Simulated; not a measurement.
# SnF4: one candidate structure, part 3 of 4

Aim: relax SnF4 from this start, structure listed in a database for this formula (P1, No. 1), and see where it ends.

DFT PBE, scalar-relativistic, plane waves, PAW. Earlier steps stand in the parts before.

### Step 4. Variant: ecutwfc 14.7 Ry, occupations.width 0.1

The input, input.yaml:

```yaml
crystal:
  lattice:
    - [6.0729758868, -0.004689703, 0.013019862]
    - [0.0042123812, 5.3501702902, 0.3334364025]
    - [3.0202139293, 2.7401670319, 5.3842928066]
  atoms:
    - { symbol: Sn, position: [0.9185594884, 0.4994047049, 0.0013365117] }
    - { symbol: Sn, position: [0.5783692603, 0.9995603586, 0.001170218] }
    - { symbol: F, position: [0.9413980618, 0.9390647539, 0.8042053274] }
    - { symbol: F, position: [0.5555299828, 0.5599012421, 0.1983014568] }
    - { symbol: F, position: [0.2586550717, 0.0018387035, 0.2460763884] }
    - { symbol: F, position: [-0.0063317378, 0.5015893156, 0.2464206154] }
    - { symbol: F, position: [0.238274144, 0.4971270562, 0.7564304704] }
    - { symbol: F, position: [0.5032615699, 0.9973778496, 0.7560850666] }
    - { symbol: F, position: [0.7522810843, 0.439156126, 0.8041203433] }
    - { symbol: F, position: [0.7446500746, 0.0598098896, 0.198385602] }
basis:
  ecutwfc: "14.7 Ry"
kpoints:
  mp_grid: { grid: [6, 6, 6] }
hamiltonian:
  xc: pbe
scf:
  occupations: { method: gaussian, width: 0.1 }
output:
  forces: true
  eigenvalues: true
  stress: true
```

Started as:

```console
dft run input.yaml --threads 1 --pin off --max-ram 2560MiB --backend cpu --events-out ev --progress --plain --runs-dir out
```

The program printed:

```text
Warning: the atoms were moved onto the symmetric positions of the space group found under crystal.symmetry.tolerance 1.0e-5 (fractional; no operation is sought that the atoms, as they stand in a round, miss by more than twice it, and no atom is moved by as much as it), and the run uses the moved positions. Before a round's move an operation carried an atom to 9.69e-6 Å from where it should land, the largest such distance. Atom 8 (counting from 0) moved farthest, by 4.84e-6 Å; the longest move in fractions of the cell, of whichever atom, is 0.09 of the tolerance, in 1 round. To run the atoms as typed, lower crystal.symmetry.tolerance until the operations that they miss are no longer found, or set crystal.symmetry.detect: false (a key that needs symmetry detection or time reversal refuses this as the deck is read). The positions used, in the order of the run's atom list: position: [0.91855981405, 0.49940517315, 0.001336346849999991]; position: [0.57836958595, 0.99956082685, 0.0011700531499999908]; position: [0.9413987395, 0.9390647558999999, 0.8042051352999999]; position: [0.5555306605, 0.5599012441, 0.19830126470000004]; position: [0.25865516385, 0.0018388236500000083, 0.24607615900000002]; position: [-0.006331953850000036, 0.501588733, 0.24642097440000002]; position: [0.23827423614999999, 0.49712717635, 0.756430241]; position: [0.50326135385, 0.997377267, 0.7560854255999999]; position: [0.75228020485, 0.4391561182, 0.80412057065]; position: [0.74464919515, 0.059809881800000006, 0.19838582935];
Warning: basis.ecutwfc = 200.00368890801178 eV is below the records' recommended 420 eV, and the density's cutoff is lower with it unless basis.ecutrho_ratio is high enough to keep the records' density cutoff: compare with a run at a higher cutoff
Warning: RAYON_NUM_THREADS=1 ignored (pool sized by the plan → 1); use --threads N
Engine: dft, aarch64-unknown-linux-gnu
Pseudopotentials: kind: paw
Pseudopotential: Sn, paw, valence charge 14, recommended cutoff 420 eV (normal), Sn.paw
Pseudopotential: F, paw, valence charge 7, recommended cutoff 420 eV (normal), F.paw
Functional definition: PBE
  parameter kappa = 0.804
  parameter beta = 0.06672455060314922
  exchange = pbe_x(kappa = kappa, mu = beta*pi^2/3)
  correlation = pbe_c(beta = beta)
Crystal: 10 atoms, lattice volume = 169.180 Å³
Basis set: ecut = 200.00368890801178 eV, 1081 PW (Γ), exchange–correlation on 60×50×64 points (8 copies of the dense FFT grid, shifted against one another)
Bands: 52, of which v1, the nominal top of the filled ones, is band 42 counted from 1 (41 counted from 0)
Symmetry: 2 space group operations
Space group: P-1 (ITA 2), of the structure as read, at distance tolerance 5.5e-5 Å
k-points: 112 of 216
Non-local potential: Sn, projectors of the file, l = 0: 2, l = 1: 2, l = 2: 2, l = 3: 2
Non-local potential: F, projectors of the file, l = 0: 2, l = 1: 2, l = 2: 1
PAW form: soft (Blöchl's): semilocal exchange-correlation on the pseudo side does not see the compensation charge
PAW one-centre angular grid: Sn, 590 points (default); XC on 64 Gauss nodes
PAW one-centre angular grid: F, 110 points (default); XC on 64 Gauss nodes
Initial density: superposition of atomic densities (neutral atoms: chi_scale 0, normalization atom), corrected by the library's trained network
Initial wavefunctions: pseudopotential atomic-orbital guess
Functional: x = pbe(κ = 0.804, μ = 0.2195149727645171), c = pbe(β = 0.06672455060314922)
SCF iter   1: F=—  HF=-18429.496818 eV  |F-HF|=—  |Δ(HF+E_count)|=         —  Δρ=2.10e-1  dr2=2.61e1  ethr=1.77e-3  ⟨swp⟩=6.1  Hψ=22365  notcnv=0  defer=43
preconditioner: auto → Resta (q_TF=auto, 2.428 Å⁻¹)  ε∞=2.8  [insulator: Δε(μ)=2.864 eV  Ē_g=19.240 eV  σ=0.100 eV  W_gap=1.00  n_scr=40 (ndim 8)  ℏωp=26.2 eV  f_vac=0.307  D(μ)=0.00/eV (n_scr^D=0)  ε∞_Penn≈2.8  vacuum switching on, ρ_ref=2.7e-2 e/Å³]
SCF iter   2: F=—  HF=-18419.558263 eV  |F-HF|=—  |Δ(HF+E_count)|=    9.94e0  Δρ=5.56e-2  dr2=1.46e0  ethr=1.77e-3  ⟨swp⟩=3.1  Hψ=13110  notcnv=0  defer=359
SCF iter   3: F=—  HF=-18419.202206 eV  |F-HF|=—  |Δ(HF+E_count)|=   3.56e-1  Δρ=2.61e-2  dr2=2.94e-1  ethr=1.74e-3  ⟨swp⟩=3.5  Hψ=10199  notcnv=0  defer=289
automatic band count: iteration 3 solves 51 bands in place of 52: the levels show a gap, and the empty bands left out lie too high to hold charge; the band table lists the bands solved (type scf.n_extra_bands for more)
SCF iter   4: F=—  HF=-18419.156631 eV  |F-HF|=—  |Δ(HF+E_count)|=   4.56e-2  Δρ=4.32e-3  dr2=1.75e-2  ethr=3.51e-4  ⟨swp⟩=2.6  Hψ=9632  notcnv=0  defer=177
automatic band count: iteration 4 solves 50 bands in place of 51: the levels show a gap, and the empty bands left out lie too high to hold charge; the band table lists the bands solved (type scf.n_extra_bands for more)
SCF iter   5: F=—  HF=-18419.153089 eV  |F-HF|=—  |Δ(HF+E_count)|=   3.54e-3  Δρ=1.02e-3  dr2=1.11e-3  ethr=2.08e-5  ⟨swp⟩=2.0  Hψ=8030  notcnv=0  defer=177
SCF iter   6: F=—  HF=-18419.152904 eV  |F-HF|=—  |Δ(HF+E_count)|=   1.85e-4  Δρ=1.35e-4  dr2=1.79e-5  ethr=1.33e-6  ⟨swp⟩=2.8  Hψ=11458  notcnv=0  defer=177
SCF iter   7: F=—  HF=-18419.152939 eV  |F-HF|=—  |Δ(HF+E_count)|=   3.53e-5  Δρ=1.87e-5  dr2=2.80e-7  ethr=2.13e-8  ⟨swp⟩=2.0  Hψ=7949  notcnv=0  defer=177
SCF iter   8: F=-18419.152940 eV  HF=-18419.152940 eV  |F-HF|=3.13e-9  |Δ(HF+E_count)|=   1.96e-7  Δρ=2.86e-6  dr2=8.78e-9  ethr=1.19e-10  ⟨swp⟩=10.1  Hψ=23572  notcnv=0
SCF 1 converged in 8 iterations: F = -18419.152940 eV  dr2 = 8.78e-9
SCF converged after 8 iterations
Free energy (F): -18419.152940 eV
Harris-Foulkes:  -18419.152940 eV  (|F-HF|=3.13e-9)
Internal energy: -18419.152940 eV  (E = F + TS)
E sigma→0 (E₀):  -18419.152940 eV
Fermi energy:    1.219278 eV
--- Per-component energies (eV) ---
  E_band       = -893.950129
  E_kinetic    = 2282.211750
  E_local      = -8646.342670  (includes V_loc(G=0)·N_el)
  E_nonlocal   = 293.056784
  E_hartree    = 3723.780494
  E_xc         = -1464.034985
  E_vxc        = -1089.567988  (∫ρ·V_xc dr)
  E_paw        = -9805.297235  (= ΣΔE_a)
  E_vpaw       = -1181.069010  (= ΣTr[D̂ρ^β])
  E_aug_tail   = 0.200913  (compensation charges beyond the density's cutoff)
  E_ewald      = -4802.727991
  E_smearing   = -0.000000  (= −TS)
  E_closure    = 0.000000  (closes the sum)
  Σ components = -18419.152940   (vs F -18419.152940, Δ=0.00e0)
--- Forces (eV/Å), atoms counted from 1 ---
  atom   1  Sn     1.31795706    -0.00257698     0.00308055
  atom   2  Sn    -1.31795706     0.00257698    -0.00308055
  atom   3  F      0.79241291     0.42246619    -1.17176984
  atom   4  F     -0.79241291    -0.42246619     1.17176984
  atom   5  F     -0.94707323     0.44293474     0.79414148
  atom   6  F      0.94473556     0.44408850     0.80160050
  atom   7  F      0.94707323    -0.44293474    -0.79414148
  atom   8  F     -0.94473556    -0.44408850    -0.80160050
  atom   9  F     -0.78452188     0.42377344    -1.17705133
  atom  10  F      0.78452188    -0.42377344     1.17705133
  max |Σ_I F_I| component: 0.00e0 eV/Å
--- Stress (GPa, compression-positive) ---
        9.594315       0.027054      -0.010155
        0.027055      11.267285       1.078489
       -0.010156       1.078490       5.344419
  P = ⅓ Tr σ = 8.7353 GPa (87.353 kbar)
--- Band table (eV; the first three rows and the last of 112) ---
  k-point 0: bands = ["-23.8776", "-23.6711", "-23.6169", "-23.4537", "-22.6686", "-22.6314", "-22.5034", "-22.2416", "-20.5338", "-20.4901", "-20.4720", "-20.4281", "-20.4095", "-20.3213", "-20.0681", "-19.6462", "-19.4531", "-19.4404", "-7.0206", "-5.7099", "-4.4267", "-4.3464", "-3.9653", "-3.8385", "-3.4948", "-2.6455", "-2.6140", "-2.6090", "-2.5954", "-1.9519", "-1.9008", "-1.8654", "-1.5483", "-1.4632", "-1.2389", "-1.1336", "-1.1285", "-0.9566", "-0.8754", "-0.8124", "-0.8101", "-0.7250", "3.0776", "5.8069", "8.7886", "9.7029", "9.7879", "10.6052", "11.2443", "11.3737"]
  k-point 1: bands = ["-23.8769", "-23.6698", "-23.6338", "-23.4307", "-22.6600", "-22.6508", "-22.5230", "-22.2796", "-20.5259", "-20.5157", "-20.5042", "-20.4805", "-20.4106", "-20.3455", "-20.1009", "-19.6444", "-19.4479", "-19.4362", "-6.9776", "-5.7782", "-4.6308", "-4.2942", "-3.9977", "-3.8110", "-3.4866", "-2.6865", "-2.6360", "-2.6080", "-2.5201", "-2.0520", "-2.0233", "-1.9415", "-1.5192", "-1.4267", "-1.3225", "-1.1640", "-1.1242", "-0.9798", "-0.9199", "-0.8490", "-0.8038", "-0.7544", "3.2019", "5.8169", "8.5019", "9.7494", "9.8275", "10.5645", "11.1214", "11.4651"]
  k-point 2: bands = ["-23.8885", "-23.6693", "-23.6428", "-23.3947", "-22.6921", "-22.6629", "-22.5464", "-22.2794", "-20.5577", "-20.5224", "-20.4808", "-20.4784", "-20.4268", "-20.3681", "-20.1067", "-19.6470", "-19.4630", "-19.4349", "-6.9562", "-5.6412", "-4.7238", "-4.3332", "-4.0625", "-3.9347", "-3.5172", "-2.7860", "-2.7338", "-2.5718", "-2.4261", "-2.2312", "-2.1251", "-1.9316", "-1.5746", "-1.4317", "-1.2207", "-1.2083", "-1.0815", "-1.0386", "-0.9942", "-0.9599", "-0.8975", "-0.8331", "3.5353", "5.7969", "8.0353", "9.7475", "9.7724", "10.4593", "11.3275", "11.7044"]
  k-point 111: bands = ["-23.8080", "-23.8003", "-23.5354", "-23.5214", "-22.7307", "-22.7294", "-22.3839", "-22.3609", "-20.5557", "-20.5461", "-20.5432", "-20.5016", "-20.4528", "-20.4039", "-20.0504", "-20.0063", "-19.4555", "-19.3975", "-6.4296", "-6.4257", "-4.3844", "-4.3617", "-4.2419", "-4.1342", "-3.1842", "-3.1379", "-2.8998", "-2.8541", "-2.4211", "-2.2449", "-2.0356", "-1.9356", "-1.7957", "-1.7897", "-1.5845", "-1.2453", "-1.1037", "-1.0772", "-0.9905", "-0.9302", "-0.8811", "-0.8151", "4.6397", "4.8731", "8.5575", "8.9829", "9.9736", "10.6647", "11.1029", "11.5496"]
```

Wall time 22 s (1 thread of Arm Neoverse V1, shared host); peak memory 0.47 GiB.

```tsv
run	ending	energy change	pressure (GPa)	gap (eV)	force (eV/Å)	cycles	time
step 3	converged	0	0.0	3.81	0.00	-	64 min
variant	converged	+9.72 eV/atom (σ→0)	8.7	3.72	1.48	8	22 s
```

Changing the cutoff and smearing moves the energy by +9.72 eV/atom (σ→0 values), and the pressure goes from 0.0 to 8.7 GPa, the gap on the mesh goes from 3.81 to 3.72 eV and the largest force goes from 0.00 to 1.48 eV/Å. The log warns that the cutoff is under what these potentials recommend, so the shift holds truncation error. These settings are too coarse to quote as the system's properties.

(Continued in part 4 of 4.)
